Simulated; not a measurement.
# C₂H₆BF: one molecule under many settings

How do the results and run time of C₂H₆BF respond when the settings are drawn wide?

The runs use an electronic-structure code, Gaussian basis; the settings change from run to run.

## Step 1: The relaxed structure

The structure was relaxed beforehand with PBE0-D4 in a triple-zeta def2 set.

SMILES `CB(C)F`, 10 atoms, charge 0, spin multiplicity 1.

Atoms are counted from 1 here; the program's logs count them from 0.

Bond lengths: C1–B2 1.563 Å, C1–H5 1.092 Å, C1–H6 1.098 Å, C1–H7 1.092 Å, B2–C3 1.563 Å, B2–F4 1.337 Å, C3–H8 1.098 Å, C3–H9 1.092 Å, C3–H10 1.092 Å. Angles: B2–C1–H5 112.8°, B2–C1–H6 107.8°, B2–C1–H7 113.1°, H5–C1–H6 106.1°, H5–C1–H7 109.7°, H6–C1–H7 107.0°, C1–B2–C3 125.0°, C1–B2–F4 117.5°, C3–B2–F4 117.4°, B2–C3–H8 107.8°, B2–C3–H9 112.9°, B2–C3–H10 113.0°, H8–C3–H9 106.8°, H8–C3–H10 106.2°, H9–C3–H10 109.7°.

## Step 2: PBE0/pcseg-2

Set apart from the defaults: atoms shaken by 0.08 Å, density fitting with def2-universal-jkfit, D4 dispersion, high accuracy.

Contents of in.yaml:

```yaml
crystal:
  periodic: [false, false, false]
  atoms:
    - {symbol: C, position_ang: [-0.776961, 1.114492, -0.354555]}
    - {symbol: B, position_ang: [-0.132934, -0.472861, -0.499279]}
    - {symbol: C, position_ang: [0.795315, -0.938414, 0.557072]}
    - {symbol: F, position_ang: [-0.390750, -1.340713, -1.514872]}
    - {symbol: H, position_ang: [-0.233644, 1.841511, -0.126463]}
    - {symbol: H, position_ang: [-1.689079, 0.986816, 0.165252]}
    - {symbol: H, position_ang: [-1.043502, 1.174749, -1.673549]}
    - {symbol: H, position_ang: [1.815262, -0.604037, 0.596229]}
    - {symbol: H, position_ang: [0.862456, -1.860263, 0.824013]}
    - {symbol: H, position_ang: [0.897890, -0.288943, 1.683024]}
basis:
  gaussian: {orbitals: pcseg-2, fitting: {mean_field: def2-universal-jkfit}}
hamiltonian: {xc: {name: PBE0}, dispersion: d4}
accuracy: high
```

Command:

```console
$ dft run in.yaml --threads 4 --pin off --events-out ev --progress --plain --max-ram 10444MiB
```

Output:

```text
Functional definition: PBE0
  name "PBE0"
  cite "Adamo & Barone, J. Chem. Phys. 110, 6158 (1999) doi:10.1063/1.478522"
  cite "Perdew, Burke & Ernzerhof, Phys. Rev. Lett. 77, 3865 (1996) doi:10.1103/PhysRevLett.77.3865"
  parent pbe
  parameter a = 0.25
  parameter kappa = 0.804
  parameter beta = 0.06672455060314922
  exchange = (1 - a)*pbe_x(kappa = kappa, mu = beta*pi^2/3) + a*exact_x
  correlation = pbe_c(beta = beta)
410 factors; integrals over basis functions are off by at most 1.3e0 eV
mean field evaluation 1: about -5548.5406 eV, gradient 7.2e1 eV
mean field evaluation 2: about -5545.0674 eV, gradient 7.5e1 eV
mean field evaluation 4: about -5559.8636 eV, gradient 1.7e0 eV
mean field evaluation 8: about -5559.8703 eV, gradient 4.1e-2 eV
mean field evaluation 16: about -5559.8703 eV, gradient 1.1e-6 eV
mean field -5559.87026282 eV, -204.3214635433 hartree, gradient 8.4e-8 eV, S^2 0.000000; 0 other end points of the search recorded, 0 dependent functions left out
reference -5559.87026639 eV, -204.3214636744 hartree; 16, 16 occupied and 188, 188 virtual orbitals, 410 factors
Total energy: -5559.98452524 eV, -204.3256626096 hartree
```

It took 2 s on 4 threads of Arm Neoverse V2, shared host; peak memory 0.25 GiB.

## Step 3: r2SCAN/def2-mTZVP

Contents of in.yaml:

```yaml
crystal:
  periodic: [false, false, false]
  atoms:
    - {symbol: C, position_ang: [-0.809486, 0.997031, -0.526944]}
    - {symbol: B, position_ang: [-0.100150, -0.388255, -0.387129]}
    - {symbol: C, position_ang: [0.889165, -0.777457, 0.758254]}
    - {symbol: F, position_ang: [-0.358484, -1.312326, -1.318910]}
    - {symbol: H, position_ang: [-0.212489, 1.819631, -0.126924]}
    - {symbol: H, position_ang: [-1.728115, 0.967020, 0.074406]}
    - {symbol: H, position_ang: [-1.106638, 1.223727, -1.552621]}
    - {symbol: H, position_ang: [1.900229, -0.487198, 0.442067]}
    - {symbol: H, position_ang: [0.914432, -1.851820, 0.951192]}
    - {symbol: H, position_ang: [0.694536, -0.241353, 1.689510]}
basis:
  gaussian: {orbitals: def2-mTZVP}
hamiltonian: {xc: {name: r2SCAN}}
output: {forces: true}
```

Same command.

Output, cut to the lines that bear on the results:

```text
Functional definition: r2SCAN
  name "r2SCAN"
  cite "Furness, Kaplan, Ning, Perdew & Sun, J. Phys. Chem. Lett. 11, 8208 (2020) doi:10.1021/acs.jpclett.0c02405"
  cite "Furness, Kaplan, Ning, Perdew & Sun, J. Phys. Chem. Lett. 11, 9248 (2020) doi:10.1021/acs.jpclett.0c03077"
  parent r2scan
[...]
949 factors; their error is unknown
[...]
mean field -5566.08235119 eV, -204.5497535803 hartree, gradient 1.0e-5 eV, S^2 0.000000; 0 other end points of the search recorded, 0 dependent functions left out
[...]
reference -5566.08236310 eV, -204.5497540179 hartree; 16, 16 occupied and 78, 78 virtual orbitals, 949 factors
Total energy: -5566.08236310 eV, -204.5497540179 hartree
Atom 0 at    -0.809486     0.997031    -0.526944 Å, force     0.058588    -0.094353     0.011669 eV/Å
Atom 1 at    -0.100150    -0.388255    -0.387129 Å, force     0.047126     0.174739     0.175118 eV/Å
Atom 2 at     0.889165    -0.777457     0.758254 Å, force    -0.075970     0.031360    -0.075118 eV/Å
Atom 3 at    -0.358484    -1.312326    -1.318910 Å, force    -0.059275    -0.212921    -0.214107 eV/Å
Atom 4 at    -0.212489     1.819631    -0.126924 Å, force    -0.014939     0.049343     0.006502 eV/Å
Atom 5 at    -1.728115     0.967020     0.074406 Å, force    -0.044437     0.052094     0.004528 eV/Å
Atom 6 at    -1.106638     1.223727    -1.552621 Å, force    -0.028421     0.036429    -0.016466 eV/Å
Atom 7 at     1.900229    -0.487198     0.442067 Å, force     0.056389    -0.011018     0.037411 eV/Å
Atom 8 at     0.914432    -1.851820     0.951192 Å, force     0.032302    -0.025764     0.028158 eV/Å
Atom 9 at     0.694536    -0.241353     1.689510 Å, force     0.028638     0.000091     0.042304 eV/Å
Dipole moment:     0.055963     0.196519     0.199023 e Å
```

Run time: 1.4 s. Hardware: 4 threads of Arm Neoverse V2, shared host.

Largest force 0.308 eV/Å, dipole 1.37 D.

## Step 4: wB97X-V/x2c-TZVPPall

Options: multiplicity 3, density fitting with def2-universal-jkfit, a grid of angular degree 11, high accuracy, the search for lower states set to full.

in.yaml, as its differences from that of step 3:

```diff
@@ -14,4 +14,7 @@
 basis:
-  gaussian: {orbitals: def2-mTZVP}
-hamiltonian: {xc: {name: r2SCAN}}
+  gaussian: {orbitals: x2c-TZVPPall, fitting: {mean_field: def2-universal-jkfit}, final_grid: {core_spheres: 5, valence_spheres: 4, degree: 11}}
+magnetization: {spin_polarized: true, initial_magnetization: 2}
+hamiltonian: {xc: {name: wB97X-V}}
+accuracy: high
+scf: {lower_state_search: full}
 output: {forces: true}
```

The command is unchanged.

Output, cut to the lines that bear on the results:

```text
Functional definition: wB97X-V
  name "wB97X-V"
  cite "Mardirossian & Head-Gordon, Phys. Chem. Chem. Phys. 16, 9904 (2014) doi:10.1039/C3CP54374A"
  cite "Becke, J. Chem. Phys. 107, 8554 (1997) doi:10.1063/1.475007"
  cite "Vydrov & Van Voorhis, J. Chem. Phys. 133, 244103 (2010) doi:10.1063/1.3521275"
[...]
      + integral(e_c_pw_opposite_spin*poly(b97_u_opposite, cos0, cos1)) + vv10(b, c)
410 factors; integrals over basis functions are off by at most 1.7e0 eV
410 factors; integrals over basis functions are off by at most 4.1e-7 eV
[...]
mean field -5564.65721330 eV, -204.4973807285 hartree, gradient 4.4e-8 eV, S^2 2.004575; 8 other end points of the search recorded, 0 dependent functions left out
[...]
reference -5564.65721323 eV, -204.4973807260 hartree; 17, 15 occupied and 191, 193 virtual orbitals, 410 factors
Total energy: -5564.65721323 eV, -204.4973807260 hartree
Relativity: scalar
Atom 0 at    -0.809486     0.997031    -0.526944 Å, force    -1.485588     2.742395     1.116434 eV/Å
Atom 1 at    -0.100150    -0.388255    -0.387129 Å, force    -0.495363    -1.735069    -1.740531 eV/Å
Atom 2 at     0.889165    -0.777457     0.758254 Å, force     2.411519     0.455890     2.150622 eV/Å
Atom 3 at    -0.358484    -1.312326    -1.318910 Å, force    -0.254564    -0.927542    -0.936481 eV/Å
Atom 4 at    -0.212489     1.819631    -0.126924 Å, force     0.235776    -0.063821    -0.094496 eV/Å
Atom 5 at    -1.728115     0.967020     0.074406 Å, force    -0.173214     0.052931     0.073983 eV/Å
Atom 6 at    -1.106638     1.223727    -1.552621 Å, force     0.454075    -0.464603    -0.272273 eV/Å
Atom 7 at     1.900229    -0.487198     0.442067 Å, force     0.196435     0.045476    -0.002349 eV/Å
Atom 8 at     0.914432    -1.851820     0.951192 Å, force    -0.627587    -0.108394    -0.289405 eV/Å
Atom 9 at     0.694536    -0.241353     1.689510 Å, force    -0.261490     0.002737    -0.005504 eV/Å
Dipole moment:     0.075332     0.267685     0.269367 e Å
```

It took 77 s on 4 threads of Arm Neoverse V2, shared host; peak memory 0.59 GiB.

Largest force 3.313 eV/Å, dipole 1.86 D, ⟨S²⟩ 2.005.

## Step 5: B97M-V/cc-pVDZ

Set apart from the defaults: a grid of angular degree 11, high accuracy.

in.yaml, as its differences from that of step 4:

```diff
@@ -14,7 +14,5 @@
 basis:
-  gaussian: {orbitals: x2c-TZVPPall, fitting: {mean_field: def2-universal-jkfit}, final_grid: {core_spheres: 5, valence_spheres: 4, degree: 11}}
-magnetization: {spin_polarized: true, initial_magnetization: 2}
-hamiltonian: {xc: {name: wB97X-V}}
+  gaussian: {orbitals: cc-pVDZ, final_grid: {core_spheres: 5, valence_spheres: 4, degree: 11}}
+hamiltonian: {xc: {name: B97M-V}}
 accuracy: high
-scf: {lower_state_search: full}
 output: {forces: true}
```

Launched as before.

Output, cut to the lines that bear on the results:

```text
Functional definition: B97M-V
  name "B97M-V"
  cite "Mardirossian & Head-Gordon, J. Chem. Phys. 142, 074111 (2015) doi:10.1063/1.4907719"
  cite "Becke, J. Chem. Phys. 107, 8554 (1997) doi:10.1063/1.475007"
  cite "Vydrov & Van Voorhis, J. Chem. Phys. 133, 244103 (2010) doi:10.1063/1.3521275"
  # Of w^i u^j: cxij and so on, Table III.
[...]
  gx(w, u) = cx00 + cx01*u + cx02*u^2 + (cx10 + cx11*u)*w
  gss(w, u) = css00 + css02*u^2 + css10*w + (css32*w^3 + css42*w^4)*u^2
  gos(w, u) = cos00 + cos01*u + cos03*u^3 + cos10*w + cos32*w^3*u^2
[...]
      + integral(e_c_pw_mod_opposite_spin*gos(b97_w_opposite, b97_u_opposite)) + vv10(b, c)
2055 factors; integrals over basis functions are off by at most 3.2e-9 eV
[...]
mean field -5566.78794316 eV, -204.5756836066 hartree, gradient 4.2e-8 eV, S^2 0.000000; 0 other end points of the search recorded, 0 dependent functions left out
[...]
Atom 0 at    -0.809486     0.997031    -0.526944 Å, force     0.036712    -0.235510     0.109874 eV/Å
Atom 1 at    -0.100150    -0.388255    -0.387129 Å, force     0.099028     0.340303     0.347652 eV/Å
Atom 2 at     0.889165    -0.777457     0.758254 Å, force    -0.091867     0.043223    -0.226232 eV/Å
Atom 3 at    -0.358484    -1.312326    -1.318910 Å, force    -0.117326    -0.406806    -0.416545 eV/Å
Atom 4 at    -0.212489     1.819631    -0.126924 Å, force     0.057788     0.102161     0.014847 eV/Å
Atom 5 at    -1.728115     0.967020     0.074406 Å, force    -0.059365     0.069931     0.083361 eV/Å
Atom 6 at    -1.106638     1.223727    -1.552621 Å, force    -0.015729     0.063342    -0.135546 eV/Å
Atom 7 at     1.900229    -0.487198     0.442067 Å, force     0.099412     0.080322     0.066471 eV/Å
Atom 8 at     0.914432    -1.851820     0.951192 Å, force    -0.005108    -0.124204     0.051079 eV/Å
Atom 9 at     0.694536    -0.241353     1.689510 Å, force    -0.003544     0.067238     0.105040 eV/Å
Dipole moment:     0.052893     0.184974     0.189428 e Å
```

It took 15 s on 4 threads of Arm Neoverse V2, shared host.

Largest force 0.594 eV/Å, dipole 1.30 D.

## Step 6: PBE0/6-31++G**

Set apart from the defaults: atoms shaken by 0.03 Å, a grid of angular degree 47, D3(BJ) dispersion.

Contents of in.yaml:

```yaml
crystal:
  periodic: [false, false, false]
  atoms:
    - {symbol: C, position_ang: [-0.768656, 1.023269, -0.593554]}
    - {symbol: B, position_ang: [-0.126587, -0.435350, -0.386776]}
    - {symbol: C, position_ang: [0.918909, -0.797647, 0.714902]}
    - {symbol: F, position_ang: [-0.353250, -1.273030, -1.354492]}
    - {symbol: H, position_ang: [-0.245092, 1.758159, -0.072751]}
    - {symbol: H, position_ang: [-1.744793, 0.948161, 0.084167]}
    - {symbol: H, position_ang: [-1.094685, 1.228459, -1.497747]}
    - {symbol: H, position_ang: [1.863297, -0.457790, 0.411567]}
    - {symbol: H, position_ang: [0.916868, -1.830608, 0.999037]}
    - {symbol: H, position_ang: [0.716372, -0.244914, 1.668396]}
basis:
  gaussian: {orbitals: "6-31++G**", final_grid: {core_spheres: 20, valence_spheres: 16, degree: 47}}
hamiltonian: {xc: {name: PBE0}, dispersion: d3bj}
output: {forces: true}
```

Launched as before.

Output, cut to the lines that bear on the results:

```text
Functional definition: PBE0
  name "PBE0"
  cite "Adamo & Barone, J. Chem. Phys. 110, 6158 (1999) doi:10.1063/1.478522"
  cite "Perdew, Burke & Ernzerhof, Phys. Rev. Lett. 77, 3865 (1996) doi:10.1103/PhysRevLett.77.3865"
  parent pbe
[...]
993 factors; integrals over basis functions are off by at most 1.2e-3 eV
[...]
mean field -5560.64522553 eV, -204.3499428976 hartree, gradient 3.0e-5 eV, S^2 0.000000; 0 other end points of the search recorded, 0 dependent functions left out
[...]
reference -5560.64528050 eV, -204.3499449177 hartree; 16, 16 occupied and 96, 96 virtual orbitals, 993 factors
Total energy: -5560.76688300 eV, -204.3544137270 hartree
Atom 0 at    -0.768656     1.023269    -0.593554 Å, force    -1.222969    -3.752180     6.112266 eV/Å
Atom 1 at    -0.126587    -0.435350    -0.386776 Å, force     0.569778     2.615442     0.273635 eV/Å
Atom 2 at     0.918909    -0.797647     0.714902 Å, force    -2.295046     0.599989     1.775517 eV/Å
Atom 3 at    -0.353250    -1.273030    -1.354492 Å, force    -0.501024    -1.690123    -1.253000 eV/Å
Atom 4 at    -0.245092     1.758159    -0.072751 Å, force     1.181411     1.644596     0.493276 eV/Å
Atom 5 at    -1.744793     0.948161     0.084167 Å, force     1.515187     0.076130    -1.237192 eV/Å
Atom 6 at    -1.094685     1.228459    -1.497747 Å, force    -1.369723     1.273712    -4.742837 eV/Å
Atom 7 at     1.863297    -0.457790     0.411567 Å, force     1.726898     0.293113    -0.650929 eV/Å
Atom 8 at     0.916868    -1.830608     0.999037 Å, force     0.334495    -0.874151    -0.113579 eV/Å
Atom 9 at     0.716372    -0.244914     1.668396 Å, force     0.060994    -0.186527    -0.657157 eV/Å
Dipole moment:     0.039360     0.143642     0.221519 e Å
```

Wall time 1.5 s (4 threads of Arm Neoverse V2, shared host).

Largest force 7.276 eV/Å, dipole 1.28 D.

(Part 1 of 2 ends here.)
